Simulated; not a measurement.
# C3H6OSi: trial inputs and their diagnosis

3 inputs were typed for C3H6OSi. Each is run as it stands; the log then has to tell whether the result can be used.

Computed with an electronic-structure code, Gaussian basis. Level: the settings change from run to run.

### Step 1. The geometry

The structure was relaxed beforehand with PBE0-D4 in a triple-zeta def2 set.

SMILES `C=C1OC[SiH2]1`, 11 atoms, charge 0, spin multiplicity 1.

Atoms are counted from 1 here; the program's logs count them from 0.

Bond lengths: C1–C2 1.325 Å, C1–H6 1.085 Å, C1–H7 1.081 Å, C2–O3 1.385 Å, C2–Si5 1.874 Å, O3–C4 1.451 Å, C4–Si5 1.900 Å, C4–H8 1.092 Å, C4–H9 1.092 Å, Si5–H10 1.486 Å, Si5–H11 1.486 Å. Angles: C2–C1–H6 121.7°, C2–C1–H7 119.8°, H6–C1–H7 118.5°, C1–C2–O3 123.9°, C1–C2–Si5 142.8°, O3–C2–Si5 93.3°, C2–O3–C4 103.9°, O3–C4–Si5 90.2°, O3–C4–H8 110.0°, O3–C4–H9 110.1°, Si5–C4–H8 117.7°, Si5–C4–H9 117.8°, H8–C4–H9 109.3°, C2–Si5–C4 72.6°, C2–Si5–H10 118.1°, C2–Si5–H11 118.0°, C4–Si5–H10 117.8°, C4–Si5–H11 117.7° and more.

### Step 2. Attempt 1

Contents of in.yaml:

```yaml
crystal:
  periodic: [false, false, false]
  atoms:
    - {symbol: C, position_ang: [-2.351910, -1.625282, -2.654226]}
    - {symbol: C, position_ang: [-0.896537, -0.669312, -0.854209]}
    - {symbol: O, position_ang: [-1.036295, -1.373052, 1.661956]}
    - {symbol: C, position_ang: [0.883598, 0.158181, 2.882242]}
    - {symbol: Si, position_ang: [1.714471, 1.650564, -0.275171]}
    - {symbol: H, position_ang: [-3.771181, -3.047628, -2.250487]}
    - {symbol: H, position_ang: [-2.134593, -0.983171, -4.581777]}
    - {symbol: H, position_ang: [0.019820, 1.364825, 4.316485]}
    - {symbol: H, position_ang: [2.295515, -1.054970, 3.773134]}
    - {symbol: H, position_ang: [1.157148, 4.381582, -0.618943]}
    - {symbol: H, position_ang: [4.243365, 1.090173, -1.360454]}
basis:
  gaussian: {orbitals: "6-31G*", point_charges: [{charge: -1.00, position_ang: [6.973, 0.398, 0.304]}]}
hamiltonian: {xc: {name: LC-wPBE}}
```

Command:

```console
$ dft run in.yaml --threads 4 --pin off --events-out ev --progress --plain --max-ram 10444MiB
```

The log of the run:

```text
Functional definition: LC-wPBE
  name "LC-wPBE"
  cite "Vydrov & Scuseria, J. Chem. Phys. 125, 234109 (2006) doi:10.1063/1.2409292"
  cite "Heyd & Scuseria, J. Chem. Phys. 120, 7274 (2004) doi:10.1063/1.1668634"
  cite "Ernzerhof & Perdew, J. Chem. Phys. 109, 3313 (1998) doi:10.1063/1.476928"
  cite "Perdew, Burke & Ernzerhof, Phys. Rev. Lett. 77, 3865 (1996) doi:10.1103/PhysRevLett.77.3865"
  parent pbe
  parameter omega = 0.4/bohr
  exchange = pbe_x_sr(omega) + exact_x_lr(omega)
  correlation = pbe_c
1098 factors; their error is unknown
361 factors; integrals over basis functions are off by at most 3.7e-5 eV
mean field evaluation 1: about -13045.1187 eV, gradient 9.1e1 eV
mean field evaluation 2: about -12598.9240 eV, gradient 2.1e2 eV
mean field evaluation 4: about -13068.9205 eV, gradient 4.8e1 eV
mean field evaluation 8: about -13074.8868 eV, gradient 3.1e1 eV
mean field evaluation 16: about -13077.3600 eV, gradient 1.6e-2 eV
mean field evaluation 32: about -13077.2194 eV, gradient 2.7e0 eV
mean field -13077.35994901 eV, -480.5841139732 hartree, gradient 1.8e-5 eV, S^2 0.000000; 6 other end points of the search recorded, 0 dependent functions left out
reference -13077.35994902 eV, -480.5841139735 hartree; 23, 23 occupied and 68, 68 virtual orbitals, 1098 factors
Total energy: -13077.35994902 eV, -480.5841139735 hartree
```

Run time: 2 s. Hardware: 4 threads of Intel Xeon Platinum 8488C, shared host.

Diagnosis: The run converged, but a converged run isn't a right one. The coordinates are in bohr but typed as ångström. The shortest distance is 2.04 Å (C1–H7), against 1.08 Å in the relaxed molecule. Its energy is no property of the relaxed molecule. To mend it, take the coordinates from the file in ångström, and remove the point charge.

### Step 3. Attempt 2

Contents of in.yaml:

```yaml
crystal:
  periodic: [false, false, false]
  atoms:
    - {symbol: C, position_ang: [-0.871204, -0.602043, -0.983189]}
    - {symbol: C, position_ang: [-0.332099, -0.212511, -0.316419]}
    - {symbol: O, position_ang: [-0.383869, -0.508611, 0.527681]}
    - {symbol: C, position_ang: [0.327306, 0.050223, 0.915130]}
    - {symbol: Si, position_ang: [0.544355, 0.611408, -0.101930]}
    - {symbol: H, position_ang: [-1.396936, -1.128914, -0.714543]}
    - {symbol: H, position_ang: [-0.677747, -0.364190, -1.454742]}
    - {symbol: H, position_ang: [0.006293, 0.433340, 1.370511]}
    - {symbol: H, position_ang: [0.850314, -0.334959, 1.197994]}
    - {symbol: H, position_ang: [0.428635, 1.623043, -0.196518]}
    - {symbol: H, position_ang: [1.347295, 0.403826, -0.431953]}
basis:
  gaussian: {orbitals: def2-mTZVPP}
total_charge: 1
magnetization: {spin_polarized: true, initial_magnetization: 1}
hamiltonian: {xc: {name: PBE-QIDH}}
output: {forces: true}
```

The command is unchanged.

The log of the run, cut to the lines that bear on the results:

```text
Functional definition: PBE-QIDH
  name "PBE-QIDH"
  cite "Brémond, Sancho-García, Pérez-Jiménez & Adamo, J. Chem. Phys. 141, 031101 (2014) doi:10.1063/1.4890314"
  cite "Perdew, Burke & Ernzerhof, Phys. Rev. Lett. 77, 3865 (1996) doi:10.1103/PhysRevLett.77.3865"
[...]
1264 factors; integrals over basis functions are off by at most 5.4e-4 eV
[...]
mean field -12990.83962742 eV, -477.4045508002 hartree, gradient 4.7e-6 eV, S^2 0.762185; 2 other end points of the search recorded, 0 dependent functions left out
9 core orbitals not correlated: weight in the atoms' cores, before any rotation towards them, 0.998 or more for the frozen orbitals, at most 0.001 for the correlated occupied ones
reference -12990.83963820 eV, -477.4045511964 hartree; 14, 13 occupied and 115, 116 virtual orbitals, 1264 factors
second order -20.74215752 eV of doubles, -0.00000000 eV of singles
[...]
Atom 1 at    -0.332099    -0.212511    -0.316419 Å, force    -2.459945    17.085174   -48.415192 eV/Å
Atom 2 at    -0.383869    -0.508611     0.527681 Å, force   -44.368754   -64.819035    65.958352 eV/Å
Atom 3 at     0.327306     0.050223     0.915130 Å, force    24.344303    -5.669673    44.947042 eV/Å
Atom 4 at     0.544355     0.611408    -0.101930 Å, force    21.379211    63.907874   -31.678873 eV/Å
Atom 5 at    -1.396936    -1.128914    -0.714543 Å, force   -17.388715   -16.889347     5.061347 eV/Å
Atom 6 at    -0.677747    -0.364190    -1.454742 Å, force    32.164365    41.769515   -95.793628 eV/Å
Atom 7 at     0.006293     0.433340     1.370511 Å, force   -21.087151    30.350329    38.731703 eV/Å
Atom 8 at     0.850314    -0.334959     1.197994 Å, force    31.590536   -21.778759    20.171427 eV/Å
Atom 9 at     0.428635     1.623043    -0.196518 Å, force    -3.326168    26.102666    -2.781304 eV/Å
Atom 10 at     1.347295     0.403826    -0.431953 Å, force    43.355474   -11.259142   -18.877354 eV/Å
Dipole moment:    -0.132715    -0.119474     0.128984 e Å
```

It took 8.5 s on 4 threads of Intel Xeon Platinum 8488C, shared host; peak memory 0.84 GiB.

What is wrong: It ended without an error, which proves nothing about the input. The geometry is squeezed well below its size. The shortest distance is 0.56 Å (C1–H7), against 1.08 Å in the relaxed molecule. It also asks for charge 1 and multiplicity 2, another species or state than the molecule above. Its energy is no property of the relaxed molecule. Fix: use the relaxed coordinates, and set charge and spin to those of the species named.

### Step 4. Attempt 3

Contents of in.yaml:

```yaml
crystal:
  periodic: [false, false, false]
  atoms:
    - {symbol: C, position_ang: [-1.244577, -0.860062, -1.404555]}
    - {symbol: C, position_ang: [-0.474427, -0.354185, -0.452028]}
    - {symbol: O, position_ang: [-0.548384, -0.726587, 0.879469]}
    - {symbol: C, position_ang: [0.467580, 0.083706, 1.525216]}
    - {symbol: Si, position_ang: [0.907259, 0.873440, -0.145614]}
    - {symbol: H, position_ang: [-1.995622, -1.612734, -1.190906]}
    - {symbol: h, position_ang: [-1.129578, -0.520272, -2.424571]}
    - {symbol: H, position_ang: [0.010488, 0.722234, 2.284184]}
    - {symbol: H, position_ang: [1.214734, -0.558266, 1.996656]}
    - {symbol: H, position_ang: [0.612336, 2.318632, -0.327530]}
    - {symbol: H, position_ang: [2.245491, 0.576895, -0.719921]}
basis:
  gaussian: {orbitals: aug-cc-pVDZ}
hamiltonian: {xc: {name: PBE0-DH}}
output: {forces: true}
```

Same command.

The log of the run:

```text
Error: YAML parse error: error: line 10 column 16: `h` is not an element symbol (H … Og, case-exact)
  --> <input>:10:16
   |
 8 |     - {symbol: Si, position_ang: [0.907259, 0.873440, -0.145614]}
 9 |     - {symbol: H, position_ang: [-1.995622, -1.612734, -1.190906]}
10 |     - {symbol: h, position_ang: [-1.129578, -0.520272, -2.424571]}
   |                ^ `h` is not an element symbol (H … Og, case-exact)
11 |     - {symbol: H, position_ang: [0.010488, 0.722234, 2.284184]}
12 |     - {symbol: H, position_ang: [1.214734, -0.558266, 1.996656]}
   |
```

It took 0.05 s on 4 threads of Intel Xeon Platinum 8488C, shared host.

What is wrong: Refused before any calculation. An element symbol is wrong. Cure: correct the symbol.

### Step 5. How the tries ended

```tsv
attempt	level	ended	cause	time
1	LC-wPBE/6-31G*	converged	the coordinates are in bohr but typed as ångström	2 s
2	PBE-QIDH/def2-mTZVPP	converged	the geometry is squeezed well below its size	8.5 s
3	PBE0-DH/aug-cc-pVDZ	refused	an element symbol is wrong	0.05 s
```

**Reading.** 2 converged, 1 refused. A refusal costs next to no computing time. The dangerous case is the input that converges on a wrong geometry, charge, spin, basis or grid: often only a look at the input shows it.
